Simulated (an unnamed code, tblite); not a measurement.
# MnN tetracyanoporphyrin (C24H8MnN9): spin states and exact exchange

Is the singlet the ground state of MnN tetracyanoporphyrin (C24H8MnN9)? Other spin states are computed and compared level by level.

Computed with the unnamed code, Gaussian basis. Level: as each input shows.

Plan: triplet, relaxed (GFN1-xTB, GFN2-xTB, PBE0-D4/def2-SVP, PBE-D4/def2-SVP, r2SCAN-D4/def2-SVP, r2SCAN0-D4/def2-SVP, BHLYP-D4/def2-SVP, HSE06-D4/def2-SVP, LC-ωPBE(0.10)/def2-SVP, LC-ωPBE(0.15)/def2-SVP, LC-ωPBE(0.20)/def2-SVP, LC-ωPBE(0.30)/def2-SVP, MP2/def2-SVP, RPA/def2-SVP); the singlet's energies come from earlier runs.

### Step 1. The relaxed structure

The singlet was relaxed beforehand with r2SCAN-D4/def2-SVP.

42 atoms, charge 0, spin multiplicity 1.

Atoms are counted from 1 here; the program's logs count them from 0.

Bond lengths: N1–C2 1.166 Å, C2–C3 1.429 Å, C3–C4 1.401 Å, C3–C31 1.401 Å, C4–C5 1.440 Å, C4–N8 1.373 Å, C5–C6 1.363 Å, C5–H33 1.089 Å, C6–C7 1.440 Å, C6–H34 1.089 Å, C7–N8 1.373 Å, C7–C9 1.401 Å, N8–Mn41 2.034 Å, C9–C10 1.429 Å, C9–C12 1.401 Å, C10–N11 1.166 Å, C12–C13 1.440 Å, C12–N16 1.373 Å and more. Angles: N1–C2–C3 179.9°, C2–C3–C4 117.8°, C2–C3–C31 117.9°, C4–C3–C31 124.3°, C3–C4–C5 123.5°, C3–C4–N8 125.1°, C5–C4–N8 111.5°, C4–C5–C6 106.3°, C4–C5–H33 124.8°, C6–C5–H33 128.9°, C5–C6–C7 106.3°, C5–C6–H34 128.9°, C7–C6–H34 124.8°, C6–C7–N8 111.5°, C6–C7–C9 123.4°, N8–C7–C9 125.1°, C4–N8–C7 104.5°, C4–N8–Mn41 127.1° and more.

Formally the metal is d2. No spin-orbit coupling is included.

### Step 2. Relaxing the triplet

in.yaml

```yaml
crystal:
  periodic: [false, false, false]
  atoms:
    - {symbol: N, position_ang: [3.326358, 5.020412, -0.049816]}
    - {symbol: C, position_ang: [2.682003, 4.048958, -0.041386]}
    - {symbol: C, position_ang: [1.892706, 2.858330, -0.033356]}
    - {symbol: C, position_ang: [2.563515, 1.628701, -0.035646]}
    - {symbol: C, position_ang: [3.997580, 1.507169, -0.069738]}
    - {symbol: C, position_ang: [4.268492, 0.170964, -0.068172]}
    - {symbol: C, position_ang: [2.994994, -0.499459, -0.033314]}
    - {symbol: N, position_ang: [1.955252, 0.397563, -0.023109]}
    - {symbol: C, position_ang: [2.856096, -1.893256, -0.028697]}
    - {symbol: C, position_ang: [4.046807, -2.682439, -0.034082]}
    - {symbol: N, position_ang: [5.018638, -3.326249, -0.040186]}
    - {symbol: C, position_ang: [1.626436, -2.564012, -0.033305]}
    - {symbol: C, position_ang: [1.504938, -3.998048, -0.068385]}
    - {symbol: C, position_ang: [0.168724, -4.268998, -0.067891]}
    - {symbol: C, position_ang: [-0.501724, -2.995528, -0.032619]}
    - {symbol: N, position_ang: [0.395280, -1.955753, -0.021620]}
    - {symbol: C, position_ang: [-1.895522, -2.856690, -0.027419]}
    - {symbol: C, position_ang: [-2.684700, -4.047408, -0.031915]}
    - {symbol: N, position_ang: [-3.328600, -5.019182, -0.037057]}
    - {symbol: C, position_ang: [-2.566333, -1.627067, -0.032315]}
    - {symbol: C, position_ang: [-4.000384, -1.505617, -0.067241]}
    - {symbol: C, position_ang: [-4.271319, -0.169406, -0.068860]}
    - {symbol: C, position_ang: [-2.997825, 0.501085, -0.034731]}
    - {symbol: N, position_ang: [-1.958083, -0.395908, -0.022286]}
    - {symbol: C, position_ang: [-2.858917, 1.894890, -0.032297]}
    - {symbol: C, position_ang: [-4.049531, 2.684208, -0.039584]}
    - {symbol: N, position_ang: [-5.021052, 3.328468, -0.047197]}
    - {symbol: C, position_ang: [-1.629261, 2.565643, -0.037525]}
    - {symbol: C, position_ang: [-1.507780, 3.999640, -0.074684]}
    - {symbol: C, position_ang: [-0.171570, 4.270553, -0.075111]}
    - {symbol: C, position_ang: [0.498898, 2.997157, -0.038090]}
    - {symbol: N, position_ang: [-0.398106, 1.957405, -0.025028]}
    - {symbol: H, position_ang: [4.692107, 2.345809, -0.097849]}
    - {symbol: H, position_ang: [5.234801, -0.331041, -0.094661]}
    - {symbol: H, position_ang: [2.343604, -4.692540, -0.096242]}
    - {symbol: H, position_ang: [-0.333246, -5.235303, -0.095325]}
    - {symbol: H, position_ang: [-4.694833, -2.344382, -0.093825]}
    - {symbol: H, position_ang: [-5.237641, 0.332515, -0.097021]}
    - {symbol: H, position_ang: [-2.346453, 4.694111, -0.103284]}
    - {symbol: H, position_ang: [0.330374, 5.236823, -0.104125]}
    - {symbol: Mn, position_ang: [-0.001375, 0.001175, 0.364704]}
    - {symbol: N, position_ang: [-0.001250, 0.002506, 1.842289]}
basis:
  gaussian: {orbitals: def2-SVP, fitting: {mean_field: def2-universal-jkfit}}
magnetization: {spin_polarized: true, initial_magnetization: 2}
hamiltonian: {xc: r2scan, dispersion: d4}
scf: {lower_state_search: "off"}
output: {orbitals: {seedname: orbitals}}
relax: {f_tol: 0.03, max_steps: 70}
```

Run with:

```console
$ dft run in.yaml --threads 2 --pin off --events-out ev --progress --plain --max-ram 31744MiB --backend cuda --devices 0, --max-vram 18GiB
```

The log of the run (excerpt; [...] marks lines left out):

```text
Functional definition: r2SCAN
  name "r2SCAN"
  cite "Furness, Kaplan, Ning, Perdew & Sun, J. Phys. Chem. Lett. 11, 8208 (2020) doi:10.1021/acs.jpclett.0c02405"
  cite "Furness, Kaplan, Ning, Perdew & Sun, J. Phys. Chem. Lett. 11, 9248 (2020) doi:10.1021/acs.jpclett.0c03077"
  parent r2scan
[...]
2901 factors; integrals over basis functions are off by at most 1.8e-1 eV
[...]
mean field -69692.83420432 eV, -2561.1644175090 hartree, gradient 2.4e-6 eV, S^2 2.280079; 0 other end points of the search recorded, 0 dependent functions left out
[...]
reference -69692.83423164 eV, -2561.1644185132 hartree; 121, 119 occupied and 412, 414 virtual orbitals, 2901 factors
relax step   1: F+E_penalty+E_count = -69693.56815416 eV  Δ(F+E_penalty+E_count) = +0.000e0 eV  max|allowed force component| = 1.980e0 eV/Å  Δτ_max = 0.0000 Å  (124 SCF iters, accepted)
[...]
relax step   4: F+E_penalty+E_count = -69693.87856861 eV  Δ(F+E_penalty+E_count) = -6.108e-3 eV  max|allowed force component| = 1.634e-1 eV/Å  Δτ_max = 0.0150 Å  (30 SCF iters, accepted)
[...]
relax step   5: F+E_penalty+E_count = -69693.87900212 eV  Δ(F+E_penalty+E_count) = -4.335e-4 eV  max|allowed force component| = 1.550e-2 eV/Å  Δτ_max = 0.0088 Å  (24 SCF iters, accepted)
Total energy: -69693.87903002 eV, -2561.2028141452 hartree
Atom 0 at     3.332743     5.031219    -0.069318 Å, force    -0.000307    -0.000342     0.000411 eV/Å
[...]
Atom 27 at    -1.641186     2.594124    -0.042660 Å, force     0.004782    -0.004694     0.014819 eV/Å
Atom 28 at    -1.515570     4.031761    -0.081564 Å, force     0.000034    -0.001963    -0.011419 eV/Å
Atom 29 at    -0.176751     4.303179    -0.081810 Å, force     0.000651    -0.001469    -0.011904 eV/Å
Atom 30 at     0.498849     3.027983    -0.043108 Å, force    -0.002627    -0.006356     0.015333 eV/Å
Atom 31 at    -0.406695     1.999836    -0.023439 Å, force     0.002317    -0.012182    -0.008766 eV/Å
Atom 32 at     4.728954     2.349887    -0.110489 Å, force     0.000915    -0.004895     0.001816 eV/Å
Atom 33 at     5.270368    -0.320440    -0.107891 Å, force    -0.001071     0.004909     0.001799 eV/Å
Atom 34 at     2.347811    -4.729336    -0.106422 Å, force    -0.005343    -0.000934     0.001866 eV/Å
Atom 35 at    -0.322549    -5.270851    -0.105781 Å, force     0.004841     0.001024     0.001877 eV/Å
Atom 36 at    -4.731620    -2.348417    -0.106121 Å, force    -0.000962     0.005195     0.001820 eV/Å
Atom 37 at    -5.273047     0.321993    -0.108838 Å, force     0.001155    -0.005180     0.001835 eV/Å
Atom 38 at    -2.350442     4.730963    -0.115023 Å, force     0.004801     0.000934     0.001852 eV/Å
Atom 39 at     0.319952     5.272296    -0.115526 Å, force    -0.005321    -0.001230     0.001835 eV/Å
Atom 40 at    -0.001343     0.001353     0.526810 Å, force    -0.000087    -0.000017    -0.015495 eV/Å
Atom 41 at    -0.001322     0.002792     2.043598 Å, force     0.000004     0.000034     0.008127 eV/Å
Dipole moment:     0.000139    -0.000045    -0.077592 e Å
Checks for a lower state left out: stability, starts, cluster_reference, orbital_swaps, neighbouring_geometries, increment
```

It took 35 s on 1 × H100 (card shared with other runs) with 2 threads of AMD EPYC 7R13, shared host; peak host memory 1.2 GiB.

The steps of the relaxation:

| step | energy from step 1 (eV) | largest force component (eV/Å) |
| --- | --- | --- |
| 1 | 0.0000 | 1.9804 |
| 2 | -0.2687 | 1.0552 |
| 3 | -0.3043 | 0.3516 |
| 4 | -0.3104 | 0.1634 |
| 5 | -0.3108 | 0.0155 |

Distances of close pairs at the start and the end, largest changes first:

| bond | before (Å) | after (Å) | change (Å) |
| --- | --- | --- | --- |
| N8–Mn41 | 2.034 | 2.112 | +0.078 |
| N32–Mn41 | 2.034 | 2.112 | +0.078 |
| N16–Mn41 | 2.034 | 2.112 | +0.078 |
| N24–Mn41 | 2.034 | 2.112 | +0.078 |
| Mn41–N42 | 1.478 | 1.517 | +0.039 |
| C15–C17 | 1.401 | 1.410 | +0.009 |
| C3–C4 | 1.401 | 1.410 | +0.009 |
| C25–C28 | 1.401 | 1.410 | +0.009 |

### Step 3. Triplet, first pass, PBE-D4/def2-SVP

start.molden holds the orbitals of an earlier run on this state, given as this run's starting guess.

in.yaml

```yaml
crystal:
  periodic: [false, false, false]
  atoms:
    - {symbol: N, position_ang: [3.332743, 5.031219, -0.069318]}
    - {symbol: C, position_ang: [2.688711, 4.059443, -0.056405]}
    - {symbol: C, position_ang: [1.899253, 2.868146, -0.041760]}
    - {symbol: C, position_ang: [2.592022, 1.640644, -0.041003]}
    - {symbol: C, position_ang: [4.029718, 1.515024, -0.077418]}
    - {symbol: C, position_ang: [4.301167, 0.176210, -0.076122]}
    - {symbol: C, position_ang: [3.025924, -0.499395, -0.038914]}
    - {symbol: N, position_ang: [1.997735, 0.406160, -0.021573]}
    - {symbol: C, position_ang: [2.865972, -1.899789, -0.037220]}
    - {symbol: C, position_ang: [4.057103, -2.689531, -0.049912]}
    - {symbol: N, position_ang: [5.028784, -3.333738, -0.061130]}
    - {symbol: C, position_ang: [1.638416, -2.592457, -0.037868]}
    - {symbol: C, position_ang: [1.512861, -4.030155, -0.074158]}
    - {symbol: C, position_ang: [0.174056, -4.301634, -0.073835]}
    - {symbol: C, position_ang: [-0.501604, -3.026393, -0.037349]}
    - {symbol: N, position_ang: [0.403920, -1.998177, -0.019636]}
    - {symbol: C, position_ang: [-1.902010, -2.866519, -0.036163]}
    - {symbol: C, position_ang: [-2.691668, -4.057711, -0.048341]}
    - {symbol: N, position_ang: [-3.335836, -5.029424, -0.059020]}
    - {symbol: C, position_ang: [-2.594730, -1.638994, -0.037808]}
    - {symbol: C, position_ang: [-4.032424, -1.513455, -0.074621]}
    - {symbol: C, position_ang: [-4.303869, -0.174642, -0.075983]}
    - {symbol: C, position_ang: [-3.028620, 0.501023, -0.039971]}
    - {symbol: N, position_ang: [-2.000435, -0.404487, -0.020756]}
    - {symbol: C, position_ang: [-2.868727, 1.901421, -0.040837]}
    - {symbol: C, position_ang: [-4.059996, 2.690928, -0.055072]}
    - {symbol: N, position_ang: [-5.031779, 3.334959, -0.067544]}
    - {symbol: C, position_ang: [-1.641186, 2.594124, -0.042660]}
    - {symbol: C, position_ang: [-1.515570, 4.031761, -0.081564]}
    - {symbol: C, position_ang: [-0.176751, 4.303179, -0.081810]}
    - {symbol: C, position_ang: [0.498849, 3.027983, -0.043108]}
    - {symbol: N, position_ang: [-0.406695, 1.999836, -0.023439]}
    - {symbol: H, position_ang: [4.728954, 2.349887, -0.110489]}
    - {symbol: H, position_ang: [5.270368, -0.320440, -0.107891]}
    - {symbol: H, position_ang: [2.347811, -4.729336, -0.106422]}
    - {symbol: H, position_ang: [-0.322549, -5.270851, -0.105781]}
    - {symbol: H, position_ang: [-4.731620, -2.348417, -0.106121]}
    - {symbol: H, position_ang: [-5.273047, 0.321993, -0.108838]}
    - {symbol: H, position_ang: [-2.350442, 4.730963, -0.115023]}
    - {symbol: H, position_ang: [0.319952, 5.272296, -0.115526]}
    - {symbol: Mn, position_ang: [-0.001343, 0.001353, 0.526810]}
    - {symbol: N, position_ang: [-0.001322, 0.002792, 2.043598]}
basis:
  gaussian: {orbitals: def2-SVP, fitting: {mean_field: def2-universal-jkfit}, initial_orbitals: start.molden}
magnetization: {spin_polarized: true, initial_magnetization: 2}
hamiltonian: {xc: pbe, dispersion: d4}
output: {orbitals: {seedname: orbitals}}
```

Same command.

The log of the run (excerpt; [...] marks lines left out):

```text
Functional definition: PBE
  name "PBE"
  cite "Perdew, Burke & Ernzerhof, Phys. Rev. Lett. 77, 3865 (1996) doi:10.1103/PhysRevLett.77.3865"
  parent pbe
[...]
2901 factors; integrals over basis functions are off by at most 1.8e-1 eV
[...]
mean field -69663.95702100 eV, -2560.1032005958 hartree, gradient 2.4e-5 eV, S^2 2.126753; 9 other end points of the search recorded, 0 dependent functions left out
reference -69663.95710231 eV, -2560.1032035837 hartree; 121, 119 occupied and 412, 414 virtual orbitals, 2901 factors
Total energy: -69666.34174106 eV, -2560.1908374416 hartree
```

Wall time 23 s (1 × H100 (card shared with other runs) with 2 threads of AMD EPYC 7R13, shared host); peak host memory 1.4 GiB.

From the report: HOMO -4.97 eV, LUMO -4.83 eV (over both spins); ⟨S²⟩ 2.127 (pure: 2.00).

### Step 4. Triplet, GFN1-xTB

Tight binding, by tblite at 300 K electronic temperature and without a spin-polarisation term:

```python
tblite.interface.Calculator('GFN1-xTB', numbers, positions, charge=0, uhf=2).singlepoint()
```

Energy -2336.2048 eV.

### Step 5. Triplet, GFN2-xTB

Tight binding, by tblite at 300 K electronic temperature and without a spin-polarisation term:

```python
tblite.interface.Calculator('GFN2-xTB', numbers, positions, charge=0, uhf=2).singlepoint()
```

Energy -2298.7613 eV.

### Step 6. Triplet, PBE0-D4/def2-SVP

Changes to in.yaml since step 3:

```diff
@@ -48,3 +48,4 @@
 magnetization: {spin_polarized: true, initial_magnetization: 2}
-hamiltonian: {xc: pbe, dispersion: d4}
+hamiltonian: {xc: pbe0, dispersion: d4}
+scf: {omitted_lower_state_checks: [starts]}
 output: {orbitals: {seedname: orbitals}}
```

Launched as before.

The log of the run (excerpt; [...] marks lines left out):

```text
Functional definition: PBE0
  name "PBE0"
  cite "Adamo & Barone, J. Chem. Phys. 110, 6158 (1999) doi:10.1063/1.478522"
  cite "Perdew, Burke & Ernzerhof, Phys. Rev. Lett. 77, 3865 (1996) doi:10.1103/PhysRevLett.77.3865"
  parent pbe
[...]
2901 factors; integrals over basis functions are off by at most 1.8e-1 eV
[...]
mean field -69663.59989188 eV, -2560.0900763426 hartree, gradient 2.3e-5 eV, S^2 2.641067; 0 other end points of the search recorded, 0 dependent functions left out
reference -69663.59995343 eV, -2560.0900786044 hartree; 121, 119 occupied and 412, 414 virtual orbitals, 2901 factors
Total energy: -69665.68604877 eV, -2560.1667411945 hartree
Checks for a lower state left out: starts
```

Wall time 7.5 s (1 × H100 (card shared with other runs) with 2 threads of AMD EPYC 7R13, shared host); peak host memory 1.2 GiB.

HOMO -7.05 eV, LUMO -4.08 eV (over both spins); ⟨S²⟩ 2.641 (pure: 2.00). Doubts: spin contamination.

### Step 7. Triplet, PBE-D4/def2-SVP

Changes to in.yaml since step 6:

```diff
@@ -48,3 +48,3 @@
 magnetization: {spin_polarized: true, initial_magnetization: 2}
-hamiltonian: {xc: pbe0, dispersion: d4}
+hamiltonian: {xc: pbe, dispersion: d4}
 scf: {omitted_lower_state_checks: [starts]}
```

Launched as before.

The log of the run:

```text
Functional definition: PBE
  name "PBE"
  cite "Perdew, Burke & Ernzerhof, Phys. Rev. Lett. 77, 3865 (1996) doi:10.1103/PhysRevLett.77.3865"
  parent pbe
  parameter kappa = 0.804
  parameter beta = 0.06672455060314922
  exchange = pbe_x(kappa = kappa, mu = beta*pi^2/3)
  correlation = pbe_c(beta = beta)
these checks for a lower state are left out or cut short: starts
2901 factors; integrals over basis functions are off by at most 1.8e-1 eV
mean field evaluation 1: about -69663.1444 eV, gradient 1.1e1 eV
mean field evaluation 2: about -69663.9232 eV, gradient 1.1e0 eV
mean field evaluation 4: about -69663.9555 eV, gradient 3.0e-1 eV
mean field evaluation 8: about -69663.9570 eV, gradient 1.6e-5 eV
mean field -69663.95702100 eV, -2560.1032005958 hartree, gradient 1.6e-5 eV, S^2 2.126754; 0 other end points of the search recorded, 0 dependent functions left out
reference -69663.95710231 eV, -2560.1032035837 hartree; 121, 119 occupied and 412, 414 virtual orbitals, 2901 factors
Total energy: -69666.34174106 eV, -2560.1908374416 hartree
Checks for a lower state left out: starts
```

Run time: 4.5 s. Hardware: 1 × H100 (card shared with other runs) with 2 threads of AMD EPYC 7R13, shared host; peak host memory 1.2 GiB.

Report: HOMO -4.97 eV, LUMO -4.83 eV (over both spins); ⟨S²⟩ 2.127 (pure: 2.00).

### Step 8. Triplet, r2SCAN-D4/def2-SVP

Changes to in.yaml since step 7:

```diff
@@ -48,3 +48,3 @@
 magnetization: {spin_polarized: true, initial_magnetization: 2}
-hamiltonian: {xc: pbe, dispersion: d4}
+hamiltonian: {xc: r2scan, dispersion: d4}
 scf: {omitted_lower_state_checks: [starts]}
```

Launched as before.

The log of the run (excerpt; [...] marks lines left out):

```text
Functional definition: r2SCAN
  name "r2SCAN"
  cite "Furness, Kaplan, Ning, Perdew & Sun, J. Phys. Chem. Lett. 11, 8208 (2020) doi:10.1021/acs.jpclett.0c02405"
  cite "Furness, Kaplan, Ning, Perdew & Sun, J. Phys. Chem. Lett. 11, 9248 (2020) doi:10.1021/acs.jpclett.0c03077"
  parent r2scan
[...]
2901 factors; integrals over basis functions are off by at most 1.8e-1 eV
[...]
mean field -69693.15487067 eV, -2561.1762017801 hartree, gradient 2.6e-5 eV, S^2 2.391814; 0 other end points of the search recorded, 0 dependent functions left out
reference -69693.15489856 eV, -2561.1762028051 hartree; 121, 119 occupied and 412, 414 virtual orbitals, 2901 factors
Total energy: -69693.87903001 eV, -2561.2028141449 hartree
Checks for a lower state left out: starts
```

It took 7.5 s on 1 × H100 (card shared with other runs) with 2 threads of AMD EPYC 7R13, shared host; peak host memory 1.5 GiB.

HOMO -5.64 eV, LUMO -4.60 eV (over both spins); ⟨S²⟩ 2.392 (pure: 2.00). Doubts: spin contamination.

### Step 9. Triplet, r2SCAN0-D4/def2-SVP

Changes to in.yaml since step 8:

```diff
@@ -48,3 +48,3 @@
 magnetization: {spin_polarized: true, initial_magnetization: 2}
-hamiltonian: {xc: r2scan, dispersion: d4}
+hamiltonian: {xc: {name: r2SCAN0}, dispersion: d4}
 scf: {omitted_lower_state_checks: [starts]}
```

Same command.

The log of the run (excerpt; [...] marks lines left out):

```text
Functional definition: r2SCAN0
  name "r2SCAN0"
  cite "Bursch, Neugebauer, Ehlert & Grimme, J. Chem. Phys. 156, 134105 (2022) doi:10.1063/5.0086040"
  cite "Furness, Kaplan, Ning, Perdew & Sun, J. Phys. Chem. Lett. 11, 8208 (2020) doi:10.1021/acs.jpclett.0c02405"
  cite "Furness, Kaplan, Ning, Perdew & Sun, J. Phys. Chem. Lett. 11, 9248 (2020) doi:10.1021/acs.jpclett.0c03077"
  parent r2scan
[...]
2901 factors; integrals over basis functions are off by at most 1.8e-1 eV
[...]
mean field -69685.31010995 eV, -2560.8879121409 hartree, gradient 2.1e-5 eV, S^2 2.954087; 0 other end points of the search recorded, 0 dependent functions left out
reference -69685.31013145 eV, -2560.8879129310 hartree; 121, 119 occupied and 412, 414 virtual orbitals, 2901 factors
Total energy: -69686.14848545 eV, -2560.9187218725 hartree
Checks for a lower state left out: starts
```

It took 13 s on 1 × H100 (card shared with other runs) with 2 threads of AMD EPYC 7R13, shared host; peak host memory 1.5 GiB.

HOMO -7.17 eV, LUMO -4.15 eV (over both spins); ⟨S²⟩ 2.954 (pure: 2.00). Doubts: spin contamination.

### Step 10. Triplet, BHLYP-D4/def2-SVP

Changes to in.yaml since step 9:

```diff
@@ -48,3 +48,3 @@
 magnetization: {spin_polarized: true, initial_magnetization: 2}
-hamiltonian: {xc: {name: r2SCAN0}, dispersion: d4}
+hamiltonian: {xc: {name: BHLYP}, dispersion: d4}
 scf: {omitted_lower_state_checks: [starts]}
```

Same command.

The log of the run:

```text
Functional definition: BHLYP
  name "BHLYP"
  cite "Becke, J. Chem. Phys. 98, 1372 (1993) doi:10.1063/1.464304"
  cite "Becke, Phys. Rev. A 38, 3098 (1988) doi:10.1103/PhysRevA.38.3098"
  cite "Lee, Yang & Parr, Phys. Rev. B 37, 785 (1988) doi:10.1103/PhysRevB.37.785"
  parameter a = 0.5
  exchange = (1 - a)*b88_x + a*exact_x
  correlation = lyp_c
these checks for a lower state are left out or cut short: starts
2901 factors; integrals over basis functions are off by at most 1.8e-1 eV
mean field evaluation 1: about -69687.1083 eV, gradient 1.1e1 eV
mean field evaluation 2: about -69687.9021 eV, gradient 9.0e-1 eV
mean field evaluation 4: about -69687.8987 eV, gradient 1.0e-1 eV
mean field evaluation 8: about -69687.8988 eV, gradient 1.6e-5 eV
mean field -69687.89880396 eV, -2560.9830448911 hartree, gradient 9.3e-6 eV, S^2 3.239156; 0 other end points of the search recorded, 0 dependent functions left out
reference -69687.89917229 eV, -2560.9830584272 hartree; 121, 119 occupied and 412, 414 virtual orbitals, 2901 factors
Total energy: -69690.76052732 eV, -2561.0882112849 hartree
Checks for a lower state left out: starts
```

It took 9.5 s on 1 × H100 (card shared with other runs) with 2 threads of AMD EPYC 7R13, shared host; peak host memory 1.3 GiB.

Report: HOMO -7.34 eV, LUMO -3.37 eV (over both spins); ⟨S²⟩ 3.239 (pure: 2.00). Doubts: spin contamination.

### Step 11. Triplet, HSE06-D4/def2-SVP

Changes to in.yaml since step 10:

```diff
@@ -48,3 +48,3 @@
 magnetization: {spin_polarized: true, initial_magnetization: 2}
-hamiltonian: {xc: {name: BHLYP}, dispersion: d4}
+hamiltonian: {xc: hse06, dispersion: d4}
 scf: {omitted_lower_state_checks: [starts]}
```

Same command.

The log of the run (excerpt; [...] marks lines left out):

```text
Functional definition: HSE06
  name "HSE06"
  cite "Heyd, Scuseria & Ernzerhof, J. Chem. Phys. 118, 8207 (2003) doi:10.1063/1.1564060"
  cite "Krukau, Vydrov, Izmaylov & Scuseria, J. Chem. Phys. 125, 224106 (2006) doi:10.1063/1.2404663"
  cite "Heyd & Scuseria, J. Chem. Phys. 120, 7274 (2004) doi:10.1063/1.1668634"
  cite "Ernzerhof & Perdew, J. Chem. Phys. 109, 3313 (1998) doi:10.1063/1.476928"
  cite "Perdew, Burke & Ernzerhof, Phys. Rev. Lett. 77, 3865 (1996) doi:10.1103/PhysRevLett.77.3865"
  parent pbe
[...]
  # The whole range is PBE's own exchange, as in plane waves. The composition of these papers is wPBEh.
[...]
2901 factors; integrals over basis functions are off by at most 1.8e-1 eV
2901 factors; integrals over basis functions are off by at most 1.8e-7 eV
[...]
mean field -69661.57697616 eV, -2560.0157355612 hartree, gradient 1.5e-5 eV, S^2 2.639847; 0 other end points of the search recorded, 0 dependent functions left out
reference -69661.57705815 eV, -2560.0157385741 hartree; 121, 119 occupied and 412, 414 virtual orbitals, 2901 factors
Total energy: -69663.53817663 eV, -2560.0878083489 hartree
Checks for a lower state left out: starts
```

It took 10 s on 1 × H100 (card shared with other runs) with 2 threads of AMD EPYC 7R13, shared host; peak host memory 1.2 GiB.

Report: HOMO -6.73 eV, LUMO -4.39 eV (over both spins); ⟨S²⟩ 2.640 (pure: 2.00). Doubts: spin contamination.

(Part 1 of 2 ends here.)
